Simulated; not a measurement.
# NaNiO2: where the electrons are, part 2 of 3

For NaNiO2 at its listed geometry, this session asks how the density differs from that of free atoms, which states sit where, how expansion changes the bonding charge and where a hole goes.

DFT r2SCAN, scalar-relativistic, plane waves, PAW. Earlier steps stand in the parts before.

## (5) The cell at 120 % of its volume

Fractional coordinates and the k mesh are kept.

input.yaml reads:

```yaml
crystal:
  lattice:
    - [3.1866771717, 0.0, 0.0]
    - [-1.5933385859, 2.7597433844, 0.0]
    - [0.0, 0.0, 11.3481531761]
  atoms:
    - { symbol: Na, position: [0.33333333, 0.66666667, 0.75], spin: -0.01 }
    - { symbol: Na, position: [0.66666667, 0.33333333, 0.25], spin: -0.01 }
    - { symbol: Ni, position: [0.0, 0.0, 0.0], spin: -1.0 }
    - { symbol: Ni, position: [0.0, 0.0, 0.5], spin: -1.0 }
    - { symbol: O, position: [0.66666667, 0.33333333, 0.902896], spin: 0.02 }
    - { symbol: O, position: [0.33333333, 0.66666667, 0.097104], spin: 0.02 }
    - { symbol: O, position: [0.33333333, 0.66666667, 0.402896], spin: 0.02 }
    - { symbol: O, position: [0.66666667, 0.33333333, 0.597104], spin: 0.02 }
magnetization:
  spin_polarized: true
basis:
  ecutwfc: 500
  fft_grid_basis: typed
kpoints:
  mp_grid: { grid: [9, 9, 4] }
hamiltonian:
  xc: r2scan
scf:
  occupations: { method: gaussian, width: 0.05 }
output:
  forces: true
  stress: true
  eigenvalues: true
  bader: true
  write_density: true
  volumetric_format: npy
  populations: true
  elf: true
```

Launch:

```sh
$ dft run input.yaml --threads 2 --pin off --max-ram 4096MiB --backend cpu --events-out ev --progress --plain --runs-dir out
```

Output:

```text
Warning: RAYON_NUM_THREADS=2 ignored (pool sized by the plan → 2); use --threads N
Engine: dft, x86_64-unknown-linux-gnu
Pseudopotentials: kind: paw
Pseudopotential: Na, paw, valence charge 9, recommended cutoff 500 eV (meta_gga), Na.paw
Pseudopotential: Ni, paw, valence charge 18, recommended cutoff 500 eV (meta_gga), Ni.paw
Pseudopotential: O, paw, valence charge 6, recommended cutoff 500 eV (meta_gga), O.paw
Functional definition: r2SCAN
  parameter k0 = 0.174
  parameter k1 = 0.065
  parameter a1 = 4.9479
  exchange = r2scan_x(k0 = k0, k1 = k1, a1 = a1)
  correlation = r2scan_c
Crystal: 8 atoms, lattice volume = 99.800 Å³
Basis set: ecut = 500 eV, 2531 PW (Γ), exchange–correlation on 96×96×360 points (64 copies of the dense FFT grid, shifted against one another)
Bands: 49, of which v1, the nominal top of the filled ones, is band 39 counted from 1 (38 counted from 0)
Symmetry: 24 space group operations
Space group: P63/mmc (ITA 194), of the structure as read, at distance tolerance 4.6e-5 Å
Magnetic group: BNS 194.263 (UNI 1493), of the structure as read, at distance tolerance 4.6e-5 Å
k-points: 36 of 324
Non-local potential: Na, projectors of the file, l = 0: 3, l = 1: 2, l = 2: 1
Non-local potential: Ni, projectors of the file, l = 0: 3, l = 1: 2, l = 2: 3, l = 3: 1
Non-local potential: O, projectors of the file, l = 0: 2, l = 1: 2, l = 2: 1
PAW form: soft (Blöchl's): semilocal exchange-correlation on the pseudo side does not see the compensation charge
PAW frozen core: Na, regenerated for the run's functional (the file was generated under x = pbe(κ = 0.804, μ = 0.2195149727645171), c = pbe(β = 0.06672455060314922))
PAW frozen core: Ni, regenerated for the run's functional (the file was generated under x = pbe(κ = 0.804, μ = 0.2195149727645171), c = pbe(β = 0.06672455060314922))
PAW frozen core: O, regenerated for the run's functional (the file was generated under x = pbe(κ = 0.804, μ = 0.2195149727645171), c = pbe(β = 0.06672455060314922))
PAW one-centre angular grid: Na, 302 points (default); XC on 339 of its mesh's 2595 points in the sphere
PAW one-centre angular grid: Ni, 590 points (default); XC on 160 Gauss nodes
PAW one-centre angular grid: O, 302 points (default); XC on 160 Gauss nodes
Initial density: superposition of atomic densities (chi_scale 0.1, normalization cell, long waves kept (reshape's long-wave potential 0.18 eV rms))
Starting moments: Σ|m| = 2.1 μB on 8 of 8 sites
Initial wavefunctions: pseudopotential atomic-orbital guess
Functional: x = r2scan, c = r2scan; τ floored in thin density (d = 2e-4 eV/Å³)
SCF iter   1: F=—  HF=-16941.058431 eV  |F-HF|=—  |Δ(HF+E_count)|=         —  Δρ=1.21e-1 (↑1.21e-1 ↓9.79e-2)  dr2=3.40e1  dr2_τ=8.06e-2  dr2_m=2.56e-1  M=-1.854 μB ∫|m|=1.881 μB  β_m=1.00  ethr=3.10e-3  ⟨swp⟩=6.1  Hψ=12214  notcnv=0  defer=7
Mixer restart at iter 1: flushing history
preconditioner: auto → Kerker (q_TF=auto, 2.618 Å⁻¹)  [metal: Δε(μ)=0.002 eV  Ē_g=10.913 eV  σ=0.050 eV  W_gap=0.02  n_scr=38 (ndim 8)  ℏωp=25.2 eV  f_vac=0.004  D(μ)=5.30/eV (n_scr^D=52)]
spin=Collinear: Kerker preconditioning applied to the charge; magnetization (m = ρ↑ − ρ↓) channel mixes plain (no charge-response kernel on spin).
SCF iter   2: F=—  HF=-16937.572209 eV  |F-HF|=—  |Δ(HF+E_count)|=    3.49e0  Δρ=4.32e-2 (↑3.85e-2 ↓4.32e-2)  dr2=4.74e0  dr2_τ=7.41e-2  dr2_m=9.39e-2  M=-2.000 μB ∫|m|=2.168 μB  β_m=1.00  ethr=3.10e-3  ⟨swp⟩=3.7  Hψ=7808  notcnv=0  defer=323  κ⁻¹=1.0e0(r=1)
SCF iter   3: F=—  HF=-16937.905872 eV  |F-HF|=—  |Δ(HF+E_count)|=   3.34e-1  Δρ=2.14e-2 (↑2.14e-2 ↓2.10e-2)  dr2=1.24e0  dr2_τ=1.22e-2  dr2_m=4.25e-3  M=-2.000 μB ∫|m|=2.309 μB  β_m=1.00  ethr=3.10e-3  ⟨swp⟩=2.8  Hψ=6876  notcnv=0  defer=338  κ⁻¹=2.8e-2(r=2)
SCF iter   4: F=—  HF=-16939.354544 eV  |F-HF|=—  |Δ(HF+E_count)|=    1.45e0  Δρ=1.56e-2 (↑1.56e-2 ↓1.31e-2)  dr2=7.08e-1  dr2_τ=4.29e-3  dr2_m=6.93e-3  M=-2.000 μB ∫|m|=2.427 μB  β_m=1.00  ethr=1.59e-3  ⟨swp⟩=2.3  Hψ=4800  notcnv=0  defer=338  κ⁻¹=3.7e-3(r=3)
SCF iter   5: F=—  HF=-16940.647023 eV  |F-HF|=—  |Δ(HF+E_count)|=    1.29e0  Δρ=1.04e-2 (↑1.04e-2 ↓6.11e-3)  dr2=4.47e-1  dr2_τ=1.08e-3  dr2_m=9.58e-3  M=-2.000 μB ∫|m|=2.632 μB  β_m=1.00  ethr=9.07e-4  ⟨swp⟩=2.8  Hψ=5556  notcnv=0  defer=338  κ⁻¹=1.1e-3(r=4)
SCF iter   6: F=—  HF=-16940.709656 eV  |F-HF|=—  |Δ(HF+E_count)|=   6.26e-2  Δρ=6.69e-3 (↑6.69e-3 ↓5.11e-3)  dr2=2.40e-1  dr2_τ=7.95e-4  dr2_m=4.47e-3  M=-2.000 μB ∫|m|=2.805 μB  β_m=1.00  ethr=5.72e-4  ⟨swp⟩=2.5  Hψ=5570  notcnv=0  defer=323  κ⁻¹=1.3e-4(r=5)
SCF iter   7: F=—  HF=-16940.660632 eV  |F-HF|=—  |Δ(HF+E_count)|=         —  Δρ=3.89e-3 (↑3.30e-3 ↓3.89e-3)  dr2=3.91e-2  dr2_τ=1.55e-4  dr2_m=5.11e-4  M=-2.000 μB ∫|m|=3.116 μB  β_m=1.00  ethr=3.07e-4  ⟨swp⟩=2.8  Hψ=5178  notcnv=0  defer=323  κ⁻¹=1.3e-4(r=5)
SCF iter   8: F=—  HF=-16940.668319 eV  |F-HF|=—  |Δ(HF+E_count)|=   7.69e-3  Δρ=4.82e-3 (↑4.82e-3 ↓2.64e-3)  dr2=3.41e-2  dr2_τ=1.97e-4  dr2_m=1.48e-3  M=-2.000 μB ∫|m|=3.147 μB  β_m=1.00  ethr=5.01e-5  ⟨swp⟩=2.1  Hψ=4431  notcnv=0  defer=322  κ⁻¹=3.5e-5(r=6)
SCF iter   9: F=—  HF=-16940.692479 eV  |F-HF|=—  |Δ(HF+E_count)|=   2.42e-2  Δρ=2.58e-3 (↑2.58e-3 ↓2.08e-3)  dr2=1.37e-2  dr2_τ=1.20e-4  dr2_m=1.72e-4  M=-2.000 μB ∫|m|=3.106 μB  β_m=1.00  ethr=4.37e-5  ⟨swp⟩=2.0  Hψ=5655  notcnv=0  defer=324  κ⁻¹=2.5e-5(r=7)
SCF iter  10: F=—  HF=-16940.697951 eV  |F-HF|=—  |Δ(HF+E_count)|=   5.47e-3  Δρ=1.12e-3 (↑1.12e-3 ↓1.02e-3)  dr2=2.05e-3  dr2_τ=4.52e-5  dr2_m=6.30e-5  M=-2.000 μB ∫|m|=3.051 μB  β_m=1.00  ethr=1.76e-5  ⟨swp⟩=2.0  Hψ=5966  notcnv=0  defer=324  κ⁻¹=1.4e-5(r=8)
SCF iter  11: F=—  HF=-16940.701564 eV  |F-HF|=—  |Δ(HF+E_count)|=   3.61e-3  Δρ=1.40e-3 (↑1.40e-3 ↓1.10e-3)  dr2=3.89e-3  dr2_τ=2.37e-5  dr2_m=3.86e-5  M=-2.000 μB ∫|m|=3.032 μB  β_m=1.00  ethr=2.62e-6  ⟨swp⟩=2.0  Hψ=6757  notcnv=0  defer=324  κ⁻¹=1.2e-5(r=8)
SCF iter  12: F=—  HF=-16940.703960 eV  |F-HF|=—  |Δ(HF+E_count)|=   2.40e-3  Δρ=3.32e-4 (↑2.49e-4 ↓3.32e-4)  dr2=2.67e-4  dr2_τ=4.13e-6  dr2_m=2.71e-5  M=-2.000 μB ∫|m|=3.040 μB  β_m=1.00  ethr=2.62e-6  ⟨swp⟩=2.0  Hψ=6531  notcnv=0  defer=324  κ⁻¹=1.7e-5(r=8)
SCF iter  13: F=—  HF=-16940.704000 eV  |F-HF|=—  |Δ(HF+E_count)|=   4.03e-5  Δρ=3.34e-4 (↑3.34e-4 ↓2.13e-4)  dr2=2.51e-4  dr2_τ=1.28e-6  dr2_m=4.98e-6  M=-2.000 μB ∫|m|=3.032 μB  β_m=1.00  ethr=3.42e-7  ⟨swp⟩=2.4  Hψ=5220  notcnv=0  defer=324  κ⁻¹=2.9e-5(r=8)
SCF iter  14: F=—  HF=-16940.704024 eV  |F-HF|=—  |Δ(HF+E_count)|=   2.38e-5  Δρ=1.68e-4 (↑1.55e-4 ↓1.68e-4)  dr2=5.25e-5  dr2_τ=6.57e-7  dr2_m=9.23e-7  M=-2.000 μB ∫|m|=3.035 μB  β_m=1.00  ethr=3.21e-7  ⟨swp⟩=2.0  Hψ=4549  notcnv=0  defer=324  κ⁻¹=5.5e-5(r=8)
SCF iter  15: F=—  HF=-16940.704135 eV  |F-HF|=—  |Δ(HF+E_count)|=   1.12e-4  Δρ=8.34e-5 (↑7.04e-5 ↓8.34e-5)  dr2=2.06e-5  dr2_τ=1.53e-7  dr2_m=1.39e-7  M=-2.000 μB ∫|m|=3.034 μB  β_m=1.00  ethr=6.73e-8  ⟨swp⟩=2.0  Hψ=5802  notcnv=0  defer=324  κ⁻¹=4.2e-5(r=8)
SCF iter  16: F=—  HF=-16940.704144 eV  |F-HF|=—  |Δ(HF+E_count)|=   8.74e-6  Δρ=5.60e-5 (↑4.79e-5 ↓5.60e-5)  dr2=5.94e-6  dr2_τ=5.47e-8  dr2_m=5.48e-8  M=-2.000 μB ∫|m|=3.035 μB  β_m=1.00  ethr=2.64e-8  ⟨swp⟩=2.0  Hψ=5015  notcnv=0  defer=324  κ⁻¹=2.2e-5(r=8)
SCF iter  17: F=—  HF=-16940.704146 eV  |F-HF|=—  |Δ(HF+E_count)|=   2.32e-6  Δρ=3.12e-5 (↑3.12e-5 ↓2.95e-5)  dr2=1.71e-6  dr2_τ=3.05e-8  dr2_m=1.62e-8  M=-2.000 μB ∫|m|=3.035 μB  β_m=1.00  ethr=7.62e-9  ⟨swp⟩=1.3  Hψ=3604  notcnv=0  defer=324  κ⁻¹=1.0e-5(r=8)
SCF iter  18: F=—  HF=-16940.704151 eV  |F-HF|=—  |Δ(HF+E_count)|=   4.98e-6  Δρ=1.09e-5 (↑9.57e-6 ↓1.09e-5)  dr2=2.55e-7  dr2_τ=4.16e-9  dr2_m=2.82e-9  M=-2.000 μB ∫|m|=3.035 μB  β_m=1.00  ethr=2.19e-9  ⟨swp⟩=2.0  Hψ=6324  notcnv=0  defer=324  κ⁻¹=2.8e-6(r=8)
SCF iter  19: F=—  HF=-16940.704152 eV  |F-HF|=—  |Δ(HF+E_count)|=   5.21e-7  Δρ=7.12e-6 (↑4.71e-6 ↓7.12e-6)  dr2=6.04e-8  dr2_τ=8.63e-10  dr2_m=9.62e-9  M=-2.000 μB ∫|m|=3.035 μB  β_m=1.00  ethr=3.26e-10  ⟨swp⟩=2.1  Hψ=5552  notcnv=0  defer=324  κ⁻¹=6.2e-6(r=8)
SCF iter  20: F=-16940.704152 eV  HF=-16940.704152 eV  |F-HF|=5.55e-9  |Δ(HF+E_count)|=   2.14e-8  Δρ=2.23e-6 (↑2.19e-6 ↓2.23e-6)  dr2=1.40e-8  dr2_τ=1.42e-10  dr2_m=3.15e-10  M=-2.000 μB ∫|m|=3.035 μB  ethr=7.74e-11  ⟨swp⟩=10.7  Hψ=15729  notcnv=0
SCF 1 converged in 20 iterations: F = -16940.704152 eV  dr2 = 1.40e-8
this state was not tested for a lower state beside it, because the mixer in use, unlike msr1, does not test its closes by its own steps (another_mixer; see scf.mixing.algorithm and scf.lower_state_search)
SCF converged after 20 iterations
Magnetization: -2.0000 μB (38.0000 up, 40.0000 down)
Absolute magnetization: 3.0397 μB (∫|ρ↑−ρ↓|, with the PAW one-centre terms)
Spin contamination: 0.4056 ħ² per cell (⟨S²⟩ above its minimum at these occupations)
Per-site moments (μB) at R_I (Å): [(-0.005551696337619145, 1.0431845392055705), (-0.0055516963376190135, 1.0431845392055703), (-1.177454034872211, 0.8846434086014553), (-1.177454034872211, 0.8846434086014554), (0.10746313798222666, 0.8846434086014553), (0.10746313798222695, 0.8846434086014554), (0.10746313798222723, 0.8846434086014556), (0.10746313798222715, 0.8846434086014554)]
Free energy (F): -16940.704152 eV
Harris-Foulkes:  -16940.704152 eV  (|F-HF|=5.55e-9)
Internal energy: -16940.696582 eV  (E = F + TS)
E sigma→0 (E₀):  -16940.700367 eV
Entropy (-TS):   -0.007570 eV (-0.946 meV/atom)
Fermi energy:    5.891711 eV
--- Per-component energies (eV) ---
  E_band       = -1480.860612
  E_kinetic    = 1473.616560
  E_local      = -13456.664201  (includes V_loc(G=0)·N_el)
  E_nonlocal   = 1702.365589
  E_hartree    = 5428.974759
  E_xc         = -514.990820
  E_vxc        = -752.563574  (∫ρ·V_xc dr)
  E_paw        = -4455.980427  (= ΣΔE_a)
  E_vpaw       = -1359.082405  (= ΣTr[D̂ρ^β])
  E_aug_tail   = 0.004338  (compensation charges beyond the density's cutoff)
  E_vtau       = 53.518831  (kinetic-family band-sum trace: ∫τ·v_τ [+ j·A + Jᵃ·Aᵃ] dr)
  E_ewald      = -7117.241945
  E_core_change = -0.780435  (= ΣΔE_core)
  E_smearing   = -0.007570  (= −TS)
  E_closure    = 0.000000  (closes the sum)
  Σ components = -16940.704152   (vs F -16940.704152, Δ=0.00e0)
--- Forces (eV/Å), atoms counted from 1 ---
  atom   1  Na     0.00000000     0.00000000     0.00000000
  atom   2  Na     0.00000000    -0.00000000     0.00000000
  atom   3  Ni    -0.00000000     0.00000000     0.00000000
  atom   4  Ni    -0.00000000     0.00000000     0.00000000
  atom   5  O     -0.00000000     0.00000000     1.21882539
  atom   6  O     -0.00000000    -0.00000000    -1.21882539
  atom   7  O      0.00000000    -0.00000000     1.21882539
  atom   8  O     -0.00000000     0.00000000    -1.21882539
  max |Σ_I F_I| component: 6.94e-18 eV/Å
--- Stress (GPa, compression-positive) ---
      -23.380294       0.000000       0.000000
        0.000000     -23.380294       0.000000
        0.000000       0.000000     -20.237919
  P = ⅓ Tr σ = -22.3328 GPa (-223.328 kbar)
--- Band table (eV; the first three rows and the last of 72) ---
  k-point 0 ↑: bands = ["-100.0754", "-100.0754", "-59.0579", "-59.0579", "-59.0298", "-59.0298", "-59.0298", "-59.0298", "-46.7919", "-46.7919", "-17.1937", "-17.1893", "-17.1809", "-17.1809", "-17.1809", "-17.1809", "-12.6020", "-12.4980", "-11.7791", "-11.6629", "1.3514", "1.8376", "2.8459", "2.8459", "2.8581", "2.8581", "3.7732", "4.5474", "4.5474", "4.5524", "4.5524", "4.6173", "4.6173", "4.6484", "4.6484", "4.7975", "5.0246", "5.1512", "8.1667", "8.1667", "8.1815", "8.1815", "9.2952", "11.2025", "11.5228", "13.7924", "14.9926", "15.7355", "21.0523"]
  k-point 1 ↑: bands = ["-100.0754", "-100.0754", "-59.0579", "-59.0579", "-59.0298", "-59.0298", "-59.0298", "-59.0298", "-46.7919", "-46.7919", "-17.1931", "-17.1899", "-17.1809", "-17.1809", "-17.1809", "-17.1809", "-12.5884", "-12.5151", "-11.7601", "-11.6783", "1.4085", "1.7464", "2.8477", "2.8477", "2.8563", "2.8563", "3.9226", "4.5479", "4.5479", "4.5514", "4.5514", "4.6167", "4.6222", "4.6222", "4.6441", "4.6441", "5.0778", "5.1448", "8.1689", "8.1689", "8.1793", "8.1793", "9.4762", "10.6050", "12.1392", "13.4863", "15.1885", "15.6743", "21.1630"]
  k-point 2 ↑: bands = ["-100.0754", "-100.0754", "-59.0579", "-59.0579", "-59.0298", "-59.0298", "-59.0298", "-59.0298", "-46.7919", "-46.7919", "-17.1915", "-17.1915", "-17.1809", "-17.1809", "-17.1809", "-17.1809", "-12.5535", "-12.5535", "-11.7175", "-11.7175", "1.5616", "1.5616", "2.8520", "2.8520", "2.8520", "2.8520", "4.2642", "4.2642", "4.5494", "4.5494", "4.5494", "4.5494", "4.6334", "4.6334", "4.6334", "4.6334", "5.1235", "5.1235", "8.1741", "8.1741", "8.1741", "8.1741", "9.9544", "9.9544", "12.8606", "12.8606", "15.4838", "15.4838", "21.5234"]
  k-point 35 ↓: bands = ["-102.3176", "-102.3176", "-61.2228", "-61.2228", "-61.2228", "-61.2228", "-61.0842", "-61.0842", "-46.7847", "-46.7847", "-17.2849", "-17.2849", "-17.2688", "-17.2688", "-17.1446", "-17.1446", "-11.4868", "-11.4868", "-11.4755", "-11.4755", "1.7493", "1.7493", "1.8135", "1.8135", "2.0249", "2.0249", "2.4251", "2.4251", "2.5881", "2.5881", "3.5447", "3.5447", "3.8857", "3.8857", "4.4846", "4.4846", "4.5715", "4.5715", "5.7027", "5.7027", "5.8133", "5.8133", "14.0799", "14.0799", "15.9757", "15.9757", "16.8377", "16.8377", "17.6563"]
--- Löwdin populations: 8 sites ---
  site symbol       q [e]    m [muB]
     0     Na      8.2564    -0.0165
     1     Na      8.2564    -0.0165
     2     Ni     16.7427    -1.1839
     3     Ni     16.7427    -1.1839
     4      O      6.9182     0.1061
     5      O      6.9182     0.1061
     6      O      6.9182     0.1061
     7      O      6.9182     0.1061
  spilling = 0.004220 (of n_electrons = 78.000000)
--- Bader charges: 8 sites ---
  site symbol  charge [e]  shift [e]    m [muB]
     0     Na      0.8768     0.0004    -0.0090
     1     Na      0.8768     0.0004    -0.0090
     2     Ni      1.3418     0.0027    -1.2053
     3     Ni      1.3418     0.0027    -1.2053
     4      O     -1.1093     0.0012     0.1071
     5      O     -1.1093     0.0012     0.1071
     6      O     -1.1093     0.0012     0.1071
     7      O     -1.1093     0.0012     0.1071
  estimated error of the sums over rays = 1.9e-4 e
```

It took 3 min on 2 threads of Intel Xeon at 2.50GHz (Skylake/Cascade Lake), shared host; peak memory 0.83 GiB.

Deformation density at this volume.

Deformation density in a lattice plane of the grid's cell (edges 3.19 and 11.35 Å, at 0.333 of the third edge), which holds Na and O.

Ten even steps from '0' (-66.08 × 10⁻³ e/Å³) to '9' (216.56 × 10⁻³ e/Å³):
```
112576
213404
212595
111232
111111
111232
212595
213404
112576
000121
121111
243111
232111
111111
111232
111111
232111
243111
121111
000121
```
Columns run along the first of these edges and rows up along the second, over one cell in 6 and 20 even steps from the bottom left corner. Atoms in the plane (fractional): Na at (0.67, 0.25), O at (0.67, 0.90), O at (0.67, 0.60).

*What does the deformation density say about the bonding?*

- Ni–O (2.14 Å): Δρ is −0.008 e/Å³ at the midpoint, so little bond charge builds up halfway.
- Na–O (2.53 Å): Δρ is +0.006 e/Å³ at the midpoint: little charge gathers at the midpoint.
- The rearranged charge, half the integral of |Δρ|, is about 0.26 e an atom.
- Bader charges: Na +0.88, Ni +1.34 and O −1.11 e.

*Metal or insulator at this level?*

It is a metal at this level of theory.

(Part 2 of 3 ends here.)
